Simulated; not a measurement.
# Ba2CoWO6: a trial structure relaxed, part 2 of 2

Aim: relax Ba2CoWO6 from this start, structure reported for this formula (Fm-3m, No. 225), and see where it ends.

DFT PBE, scalar-relativistic, plane waves, PAW. The steps go on from the part before.

## 4. Full relaxation

File input.yaml:

```yaml
crystal:
  lattice:
    - [0.0, 4.0715071318, 4.0715071318]
    - [4.0715071318, 0.0, 4.0715071318]
    - [4.0715071318, 4.0715071318, 0.0]
  atoms:
    - { symbol: Ba, position: [0.25, 0.25, 0.25] }
    - { symbol: Ba, position: [0.75, 0.75, 0.75] }
    - { symbol: Co, position: [0.0, 0.0, 0.0], spin: 2.79 }
    - { symbol: W, position: [0.5, 0.5, 0.5] }
    - { symbol: O, position: [0.7390286414, 0.2609713586, 0.2609713586] }
    - { symbol: O, position: [0.2609713586, 0.7390286414, 0.2609713586] }
    - { symbol: O, position: [0.2609713586, 0.7390286414, 0.7390286414] }
    - { symbol: O, position: [0.7390286414, 0.2609713586, 0.7390286414] }
    - { symbol: O, position: [0.2609713586, 0.2609713586, 0.7390286414] }
    - { symbol: O, position: [0.7390286414, 0.7390286414, 0.2609713586] }
basis:
  ecutwfc: 420
kpoints:
  mp_grid: { grid: [8, 8, 8] }
hamiltonian:
  xc: pbe
scf:
  occupations: { method: gaussian, width: 0.1 }
output:
  forces: true
  stress: true
  eigenvalues: true
  populations: true
  write_density: true
  write_potential: true
  elf: true
  volumetric_format: npy
magnetization:
  spin_polarized: true
relax:
  adjacent_minimum: "off"
  f_tol: 0.01
  max_steps: 80
  cell: { stress_tol: 0.05 }
```

Command:

```bash
$ dft run input.yaml --threads 1 --pin off --max-ram 2560MiB --backend cpu --events-out ev --progress --plain --runs-dir out
```

Output:

```text
Warning: RAYON_NUM_THREADS=1 ignored (pool sized by the plan → 1); use --threads N
Engine: dft, aarch64-unknown-linux-gnu
Pseudopotentials: kind: paw
Pseudopotential: Ba, paw, valence charge 10, recommended cutoff 420 eV (normal), Ba.paw
Pseudopotential: Co, paw, valence charge 17, recommended cutoff 420 eV (normal), Co.paw
Pseudopotential: W, paw, valence charge 14, recommended cutoff 420 eV (normal), W.paw
Pseudopotential: O, paw, valence charge 6, recommended cutoff 420 eV (normal), O.paw
Functional definition: PBE
  parameter kappa = 0.804
  parameter beta = 0.06672455060314922
  exchange = pbe_x(kappa = kappa, mu = beta*pi^2/3)
  correlation = pbe_c(beta = beta)
Crystal: 10 atoms, lattice volume = 134.988 Å³
Basis set: ecut = 420 eV, 2685 PW (Γ), exchange–correlation on 80×80×80 points (8 copies of the dense FFT grid, shifted against one another)
Bands: 55, of which v1, the nominal top of the filled ones, is band 44 counted from 1 (43 counted from 0)
Symmetry: 48 space group operations
Space group: Fm-3m (ITA 225), of the structure as read, at distance tolerance 5.1e-5 Å
Magnetic group: BNS 225.116 (UNI 1618), of the structure as read, at distance tolerance 5.1e-5 Å
k-points: 29 of 512
Non-local potential: Ba, projectors of the file, l = 0: 3, l = 1: 2, l = 2: 2, l = 3: 2
Non-local potential: Co, projectors of the file, l = 0: 3, l = 1: 2, l = 2: 3, l = 3: 1
Non-local potential: W, projectors of the file, l = 0: 3, l = 1: 2, l = 2: 2, l = 3: 1
Non-local potential: O, projectors of the file, l = 0: 2, l = 1: 2, l = 2: 1
PAW form: soft (Blöchl's): semilocal exchange-correlation on the pseudo side does not see the compensation charge
PAW one-centre angular grid: Ba, 194 points (default); XC on 64 Gauss nodes
PAW one-centre angular grid: Co, 590 points (default); XC on 64 Gauss nodes
PAW one-centre angular grid: W, 590 points (default); XC on 64 Gauss nodes
PAW one-centre angular grid: O, 110 points (default); XC on 64 Gauss nodes
Initial density: superposition of atomic densities (chi_scale 0.1, normalization cell, long waves kept (reshape's long-wave potential 0.01 eV rms))
Starting moments: Σ|m| = 2.79 μB on 1 of 10 sites
Initial wavefunctions: pseudopotential atomic-orbital guess
Functional: x = pbe(κ = 0.804, μ = 0.2195149727645171), c = pbe(β = 0.06672455060314922)
SCF iter   1: F=—  HF=-30830.088927 eV  |F-HF|=—  |Δ(HF+E_count)|=         —  Δρ=6.90e-2 (↑6.22e-2 ↓6.90e-2)  dr2=3.90e1  dr2_m=2.05e-1  M=2.993 μB ∫|m|=2.995 μB  β_m=0.30  ethr=3.10e-3  ⟨swp⟩=11.2  Hψ=16992  notcnv=0
Mixer restart at iter 1: flushing history
preconditioner: auto → Kerker (q_TF=auto, 2.536 Å⁻¹)  [metal: Δε(μ)=0.020 eV  Ē_g=12.029 eV  σ=0.100 eV  W_gap=0.11  n_scr=26 (ndim 8)  ℏωp=26.2 eV  f_vac=0.000  D(μ)=7.16/eV (n_scr^D=64)]
spin=Collinear: Kerker preconditioning applied to the charge; magnetization (m = ρ↑ − ρ↓) channel mixes plain (no charge-response kernel on spin).
SCF iter   2: F=—  HF=-30826.695337 eV  |F-HF|=—  |Δ(HF+E_count)|=    3.39e0  Δρ=3.75e-2 (↑3.59e-2 ↓3.75e-2)  dr2=1.78e1  dr2_m=9.54e-2  M=3.000 μB ∫|m|=3.025 μB  β_m=0.48  ethr=3.10e-3  ⟨swp⟩=4.4  Hψ=7327  notcnv=0  defer=261
SCF iter   3: F=—  HF=-30823.232360 eV  |F-HF|=—  |Δ(HF+E_count)|=    3.46e0  Δρ=1.42e-2 (↑1.28e-2 ↓1.42e-2)  dr2=2.01e0  dr2_m=9.93e-3  M=3.000 μB ∫|m|=3.086 μB  β_m=0.51  ethr=3.10e-3  ⟨swp⟩=4.4  Hψ=7532  notcnv=0  defer=247
SCF iter   4: F=—  HF=-30822.845153 eV  |F-HF|=—  |Δ(HF+E_count)|=   3.87e-1  Δρ=1.14e-2 (↑7.06e-3 ↓1.14e-2)  dr2=3.87e-1  dr2_m=1.11e-2  M=3.000 μB ∫|m|=3.158 μB  β_m=0.70  ethr=2.31e-3  ⟨swp⟩=3.7  Hψ=6001  notcnv=0  defer=281
SCF iter   5: F=—  HF=-30822.863881 eV  |F-HF|=—  |Δ(HF+E_count)|=   1.87e-2  Δρ=5.49e-3 (↑2.72e-3 ↓5.49e-3)  dr2=1.24e-1  dr2_m=5.44e-3  M=3.000 μB ∫|m|=3.180 μB  β_m=0.79  ethr=4.44e-4  ⟨swp⟩=2.8  Hψ=6534  notcnv=0  defer=283
SCF iter   6: F=—  HF=-30822.830799 eV  |F-HF|=—  |Δ(HF+E_count)|=         —  Δρ=1.43e-3 (↑1.43e-3 ↓1.20e-3)  dr2=9.87e-3  dr2_m=6.06e-5  M=3.000 μB ∫|m|=3.188 μB  β_m=0.79  ethr=1.43e-4  ⟨swp⟩=2.5  Hψ=5572  notcnv=0  defer=284
Mixer restart at iter 6: flushing history
SCF iter   7: F=—  HF=-30822.832031 eV  |F-HF|=—  |Δ(HF+E_count)|=   1.23e-3  Δρ=1.32e-3 (↑6.88e-4 ↓1.32e-3)  dr2=4.51e-3  dr2_m=2.17e-4  M=3.000 μB ∫|m|=3.182 μB  β_m=0.90  ethr=1.14e-5  ⟨swp⟩=2.2  Hψ=6225  notcnv=0  defer=279
SCF iter   8: F=—  HF=-30822.832563 eV  |F-HF|=—  |Δ(HF+E_count)|=   5.32e-4  Δρ=5.93e-4 (↑5.93e-4 ↓4.76e-4)  dr2=1.35e-3  dr2_m=3.06e-5  M=3.000 μB ∫|m|=3.181 μB  β_m=0.92  ethr=5.18e-6  ⟨swp⟩=2.1  Hψ=5822  notcnv=0  defer=279
SCF iter   9: F=—  HF=-30822.832220 eV  |F-HF|=—  |Δ(HF+E_count)|=   3.43e-4  Δρ=3.29e-4 (↑2.35e-4 ↓3.29e-4)  dr2=3.71e-4  dr2_m=3.64e-6  M=3.000 μB ∫|m|=3.178 μB  β_m=0.84  ethr=1.55e-6  ⟨swp⟩=2.0  Hψ=5730  notcnv=0  defer=279
SCF iter  10: F=—  HF=-30822.832141 eV  |F-HF|=—  |Δ(HF+E_count)|=   7.90e-5  Δρ=3.52e-4 (↑2.16e-4 ↓3.52e-4)  dr2=3.08e-4  dr2_m=7.91e-6  M=3.000 μB ∫|m|=3.180 μB  β_m=0.76  ethr=4.26e-7  ⟨swp⟩=2.2  Hψ=5748  notcnv=0  defer=279
SCF iter  11: F=—  HF=-30822.832127 eV  |F-HF|=—  |Δ(HF+E_count)|=   1.46e-5  Δρ=2.11e-4 (↑1.02e-4 ↓2.11e-4)  dr2=1.15e-4  dr2_m=4.18e-6  M=3.000 μB ∫|m|=3.180 μB  β_m=0.88  ethr=3.55e-7  ⟨swp⟩=2.0  Hψ=4447  notcnv=0  defer=279
SCF iter  12: F=—  HF=-30822.832110 eV  |F-HF|=—  |Δ(HF+E_count)|=   1.60e-5  Δρ=2.42e-5 (↑2.42e-5 ↓2.04e-5)  dr2=2.80e-6  dr2_m=7.04e-9  M=3.000 μB ∫|m|=3.180 μB  β_m=0.93  ethr=1.32e-7  ⟨swp⟩=2.0  Hψ=5179  notcnv=0  defer=279
SCF iter  13: F=—  HF=-30822.832098 eV  |F-HF|=—  |Δ(HF+E_count)|=   1.20e-5  Δρ=3.95e-6 (↑3.05e-6 ↓3.95e-6)  dr2=4.88e-8  dr2_m=6.65e-9  M=3.000 μB ∫|m|=3.179 μB  β_m=0.97  ethr=3.22e-9  ⟨swp⟩=2.2  Hψ=5301  notcnv=0  defer=279
SCF iter  14: F=-30822.832098 eV  HF=-30822.832098 eV  |F-HF|=2.28e-9  |Δ(HF+E_count)|=   1.77e-8  Δρ=9.06e-7 (↑8.95e-7 ↓9.06e-7)  dr2=3.87e-9  dr2_m=1.96e-10  M=3.000 μB ∫|m|=3.179 μB  ethr=5.61e-11  ⟨swp⟩=21.3  Hψ=31033  notcnv=0
SCF 1 converged in 14 iterations: F = -30822.832098 eV  dr2 = 3.87e-9
relax step   1: F+E_penalty+E_count = -30822.83209849 eV  Δ(F+E_penalty+E_count) = +0.000e0 eV  max|allowed force component| = 1.822e-2 eV/Å  Δτ_max = 0.0000 Å  P = -0.041 GPa  Ω = 134.988 Å³  (14 SCF iters, dr2 threshold 1.00e-7 eV, accepted)
[... 15 lines left out ...]
relax step   2: F+E_penalty+E_count = -30822.83239635 eV  Δ(F+E_penalty+E_count) = -2.979e-4 eV  max|allowed force component| = 6.001e-3 eV/Å  Δτ_max = 0.0006 Å  P = -0.004 GPa  Ω = 134.916 Å³  energy of the carried Pulay correction = +2.455e-4 eV  (7 SCF iters, dr2 threshold 2.07e-8 eV, accepted)
[... 11 lines left out ...]
relax step   3: F+E_penalty+E_count = -30822.83232838 eV  Δ(F+E_penalty+E_count) = +6.797e-5 eV  max|allowed force component| = 6.001e-3 eV/Å  Δτ_max = 0.0000 Å  P = -0.007 GPa  Ω = 134.916 Å³  stress off target by 6.54e-3 GPa  SCF on the basis re-selected at this cell (its energy is not comparable with the rows above)  (6 SCF iters)
basis re-selected at this cell: Δ(F+E_penalty+E_count) = +6.797e-5 eV, ΔP = -0.003 GPa vs the last step (what re-selecting the basis moved, of the pressure what is left beyond the Pulay correction that the steps carried, after the strain that the cell walked since its last selection, with what the two solves' SCF thresholds leave and, on support functions, any second-order correction that the steps lacked; it is no measure of the basis error at this ecutwfc). This SCF's stress stands 6.54e-3 GPa from its target on what of the cell is left free (relax.cell.stress_tol is 5.00e-2 GPa) and its largest allowed force component is 6.00e-3 eV/Å (relax.f_tol is 1.00e-2 eV/Å): within both
SCF converged after 6 iterations
Magnetization: 3.0000 μB (45.0000 up, 42.0000 down)
Absolute magnetization: 3.1844 μB (∫|ρ↑−ρ↓|, with the PAW one-centre terms)
Spin contamination: 0.0404 ħ² per cell (⟨S²⟩ above its minimum at these occupations)
Per-site moments (μB) at R_I (Å): [(-0.0030786381022899004, 1.187936511739052), (-0.003078638102289918, 1.1879365117390517), (2.5312657280811606, 0.8762043332799434), (-0.014255528471541077, 0.8029938152025132), (0.06837229065337762, 0.8029938152025132), (0.06837229065337765, 0.8029938152025132), (0.06837229065337759, 0.8029938152025132), (0.06837229065337766, 0.8029938152025132), (0.06837229065337748, 0.8029938152025132), (0.06837229065337756, 0.8029938152025132)]
Free energy (F): -30822.832328 eV
Harris-Foulkes:  -30822.832328 eV  (|F-HF|=2.91e-11)
Internal energy: -30822.800431 eV  (E = F + TS)
E sigma→0 (E₀):  -30822.816380 eV
Entropy (-TS):   -0.031897 eV (-3.190 meV/atom)
Fermi energy:    11.882583 eV
--- Per-component energies (eV) ---
  E_band       = -517.333321
  E_kinetic    = 2280.025659
  E_local      = -7544.013845  (includes V_loc(G=0)·N_el)
  E_nonlocal   = 862.873481
  E_hartree    = 3030.422437
  E_xc         = -1204.242950
  E_vxc        = -1279.220703  (∫ρ·V_xc dr)
  E_paw        = -21477.527147  (= ΣΔE_a)
  E_vpaw       = -897.856789  (= ΣTr[D̂ρ^β])
  E_aug_tail   = 0.014344  (compensation charges beyond the density's cutoff)
  E_ewald      = -6770.352411
  E_smearing   = -0.031897  (= −TS)
  E_closure    = -0.000000  (closes the sum)
  Σ components = -30822.832328   (vs F -30822.832328, Δ=0.00e0)
--- Forces (eV/Å), atoms counted from 1 ---
  atom   1  Ba    -0.00000000    -0.00000000    -0.00000000
  atom   2  Ba     0.00000000     0.00000000     0.00000000
  atom   3  Co    -0.00000000     0.00000000     0.00000000
  atom   4  W      0.00000000    -0.00000000     0.00000000
  atom   5  O     -0.00600060    -0.00000000    -0.00000000
  atom   6  O     -0.00000000    -0.00600060    -0.00000000
  atom   7  O      0.00600060     0.00000000     0.00000000
  atom   8  O      0.00000000     0.00600060     0.00000000
  atom   9  O     -0.00000000    -0.00000000    -0.00600060
  atom  10  O      0.00000000     0.00000000     0.00600060
  max |Σ_I F_I| component: 2.69e-17 eV/Å
--- Stress (GPa, compression-positive) ---
       -0.006537      -0.000000      -0.000000
       -0.000000      -0.006537      -0.000000
       -0.000000      -0.000000      -0.006537
  P = ⅓ Tr σ = -0.0065 GPa (-0.065 kbar)
--- Band table (eV; the first three rows and the last of 58) ---
  k-point 0 ↑: bands = ["-84.9535", "-63.9463", "-48.2172", "-48.2172", "-48.2172", "-28.1828", "-28.1828", "-28.1828", "-14.5974", "-14.3861", "-7.0172", "-6.3248", "-6.3248", "-5.8429", "-5.8429", "-5.8429", "-0.3952", "-0.3952", "-0.3952", "0.2350", "0.2350", "0.2350", "4.7858", "5.5178", "5.5178", "7.0265", "7.0265", "7.0265", "7.6794", "7.6794", "7.6794", "9.0335", "9.0335", "9.0335", "9.3686", "9.3686", "9.3686", "9.7966", "9.7966", "9.7966", "9.9967", "9.9967", "10.1100", "10.1100", "10.1100", "13.7426", "13.7426", "13.7426", "15.3320", "15.3320", "16.4393", "16.7641", "16.7641", "16.7641", "18.7327"]
[... 3 lines left out ...]
--- Relaxed structure (2 steps of the walk, 2 accepted, 1 SCFs on fresh bases) ---
  F+E_penalty+E_count = -30822.83232838 eV   max|allowed force component| = 6.001e-3 eV/Å   (the final SCF, on the basis selected at the relaxed cell)
  cell:  # Å, volume = 134.9162 Å³
    - [6.687675793175462e-35, 4.070783390260501, 4.070783390260501]
    - [4.070783390260501, 0.0, 4.070783390260501]
    - [4.070783390260501, 4.070783390260501, 6.687675793175462e-35]
  atoms:
    - { symbol: Ba, position: [0.25, 0.25, 0.25] }
    - { symbol: Ba, position: [0.75, 0.75, 0.75] }
    - { symbol: Co, position: [-7.988703966775403e-21, -5.325802644516979e-21, 5.325802644516933e-21] }
    - { symbol: W, position: [0.5, 0.5, 0.5] }
    - { symbol: O, position: [0.7391003753571916, 0.26089962464280836, 0.26089962464280836] }
    - { symbol: O, position: [0.26089962464280836, 0.7391003753571916, 0.26089962464280836] }
    - { symbol: O, position: [0.26089962464280836, 0.7391003753571916, 0.7391003753571916] }
    - { symbol: O, position: [0.7391003753571916, 0.26089962464280836, 0.7391003753571916] }
    - { symbol: O, position: [0.26089962464280836, 0.26089962464280836, 0.7391003753571916] }
    - { symbol: O, position: [0.7391003753571916, 0.7391003753571916, 0.26089962464280836] }
--- Löwdin populations: 10 sites ---
  site symbol       q [e]    m [muB]
     0     Ba      8.2515    -0.0020
     1     Ba      8.2515    -0.0020
     2     Co     15.8311     2.5575
     3      W     12.3666    -0.0540
     4      O      6.9149     0.0853
     5      O      6.9149     0.0853
     6      O      6.9149     0.0853
     7      O      6.9149     0.0853
     8      O      6.9149     0.0853
     9      O      6.9149     0.0853
  spilling = 0.009311 (of n_electrons = 87.000000)
```

It took 2.3 min on 1 thread of Arm Neoverse V2, shared host; peak memory 0.68 GiB.

Step by step:

| step | energy from step 1 (eV/cell) | largest force component (eV/Å) | pressure (GPa) | volume (Å³) |
| --- | --- | --- | --- | --- |
| 1 | 0.0000 | 0.0182 | -0.04 | 134.99 |
| 2 | -0.0003 | 0.0060 | 0.00 | 134.92 |
| 3 | -0.0002 | 0.0060 | -0.01 | 134.92 |

Step 1 is the start. Step 3 repeats the geometry before it on a plane-wave basis chosen anew for that cell, so its energy need not be comparable with the rows above.

Lengths and angles in the start's conventional setting:

|  | before | after | change |
| --- | --- | --- | --- |
| a (Å) | 8.143 | 8.142 | 0.0 % |
| b (Å) | 8.143 | 8.142 | 0.0 % |
| c (Å) | 8.143 | 8.142 | 0.0 % |
| volume (Å³/atom) | 13.50 | 13.49 | -0.1 % |
| shortest distance (Å) | 1.946 | 1.947 | 0.0 % |
| space group (0.01 Å) | Fm-3m | Fm-3m | same |

The run keeps the 48 symmetry operations of the start, so it could not have lowered the symmetry.

Site by site:

```
atom  moment in the atom's sphere (μB)  Löwdin electrons
 Ba1                              0.00              8.25
 Ba2                              0.00              8.25
 Co3                              2.53             15.83
  W4                             -0.01             12.37
  O5                              0.07              6.91
  O6                              0.07              6.91
  O7                              0.07              6.91
  O8                              0.07              6.91
  O9                              0.07              6.91
 O10                              0.07              6.91
```

The Löwdin counts miss 0.81 of the 87 electrons, which the atomic orbitals do not span, so they are no charges.

The maps below are laid out on this run's own conventional cell (a, b, c = 8.142, 8.142, 8.142 Å).

Density in a lattice plane of the grid's cell (edges 8.14 and 8.14 Å, at 0.000 of the third edge), which holds Co and W and O.

Ten even steps from '0' (0.03 e/Å³) to '9' (56.97 e/Å³):
```
210000000000000000000001
000000000000000000000000
000000000000000000000000
000000000000000000000000
100000000000100000000000
000000000000000000000000
000000000000000000000000
000000000000000000000000
000000000001210000000000
000001100003930000110000
000000000001210000000000
000000000000000000000000
000000000000000000000000
000000000000000000000000
100000000000100000000000
000000000000000000000000
000000000000000000000000
000000000000000000000000
210000000000000000000001
930000110000000001100003
```
Columns run along the first of these edges and rows up along the second, over one cell in 24 and 20 even steps from the bottom left corner. Atoms in the plane (fractional): Co at (0.00, 0.00), Co at (0.50, 0.50), W at (0.00, 0.50), W at (0.50, 0.00), O at (0.26, 0.00), O at (0.76, 0.50), O at (0.24, 0.50), O at (0.74, 1.00), O at (0.00, 0.26), O at (0.50, 0.76), O at (0.00, 0.74), O at (0.50, 0.24).

ELF in the same plane.

Ten even steps from ' ' (0.00) to '@' (0.98):
```
##++::..**%%######::==##**##==::######%%**..::++
........--**####==....--==--....==####**--......
====::    ..::::  ..==******==....::::..    ::==
%%%%##--          ==####++####==          --##%%
--**%%++..      ..++%%**--##%%++..      ..++%%##
++####==          --##%%%%%%##--          ==####
****==..  ::::..    ::======::    ..::::....==**
==--....==####**--..............--**####==....--
**##==::######%%**..::++##++::..**%%######::==##
  ==**--%%==--####..::%%@@%%::..####--==%%--**==
**##==::######%%**..::++##++::..**%%######::==##
==--....==####**--..............--**####==....--
****==....::::..    ::======::    ..::::  ..==**
++####==          --##%%%%%%##--          ==####
--##%%++..      ..++%%##--**%%++..      ..++%%**
%%%%##--          ==####++####==          --##%%
====::    ..::::....==******==..  ::::..    ::==
........--**####==....--==--....==####**--......
##++::..**%%######::==##**##==::######%%**..::++
@@%%::..####--==%%--**==  ==**--%%==--####..::%%
```
Columns run along the first of these edges and rows up along the second, over one cell in 24 and 20 even steps from the bottom left corner. Atoms in the plane (fractional): Co at (0.00, 0.00), Co at (0.50, 0.50), W at (0.00, 0.50), W at (0.50, 0.00), O at (0.26, 0.00), O at (0.76, 0.50), O at (0.24, 0.50), O at (0.74, 1.00), O at (0.00, 0.26), O at (0.50, 0.76), O at (0.00, 0.74), O at (0.50, 0.24).

Both are smooth fields of the valence electrons: close to the nuclei they are not physical.

Spin density (up less down) in a lattice plane of the grid's cell (edges 8.14 and 8.14 Å, at 0.000 of the third edge), which holds Co and W and O.

Ten even steps from '0' (-0.01 e/Å³) to '9' (11.29 e/Å³):
```
200000000000000000000000
000000000000000000000000
000000000000000000000000
000000000000000000000000
000000000000000000000000
000000000000000000000000
000000000000000000000000
000000000000000000000000
000000000000200000000000
000000000003930000000000
000000000000200000000000
000000000000000000000000
000000000000000000000000
000000000000000000000000
000000000000000000000000
000000000000000000000000
000000000000000000000000
000000000000000000000000
200000000000000000000000
930000000000000000000003
```
Columns run along the first of these edges and rows up along the second, over one cell in 24 and 20 even steps from the bottom left corner. Atoms in the plane (fractional): Co at (0.00, 0.00), Co at (0.50, 0.50), W at (0.00, 0.50), W at (0.50, 0.00), O at (0.26, 0.00), O at (0.76, 0.50), O at (0.24, 0.50), O at (0.74, 1.00), O at (0.00, 0.26), O at (0.50, 0.76), O at (0.00, 0.74), O at (0.50, 0.24).

Maxima of ELF outside the ion cores: 0.83 in the shell around O, 0.6 Å from O.

## 5. Results

The summary covers parts 1 to 2. Changes of volume or cell count from the first structure of part 1.

Formation energies count from the elements, computed with the same settings in runs not shown here.

| quantity | value |
| --- | --- |
| cell (conventional) | a = 8.142 Å, b = 8.142 Å, c = 8.142 Å, α = 90.00°, β = 90.00°, γ = 90.00° |
| space group | Fm-3m (No. 225) |
| volume | 13.49 Å³/atom |
| gap on the mesh | none (metal) |
| formation energy from the elements | -2.295 eV/atom |
| largest moment | 2.53 μB |

The space group stayed Fm-3m, and from the first guess the volume went from 13.33 to 13.49 Å³/atom. With -2.30 eV/atom it lies under the elements, which doesn't yet make it stable against other compounds of them. Spin-orbit coupling is left out for W. With one magnetic atom in the cell only ferromagnetic order fits, and no U was applied, so an antiferromagnetic state was not tested. Without a U such compounds often come out metallic though many are antiferromagnetic insulators.
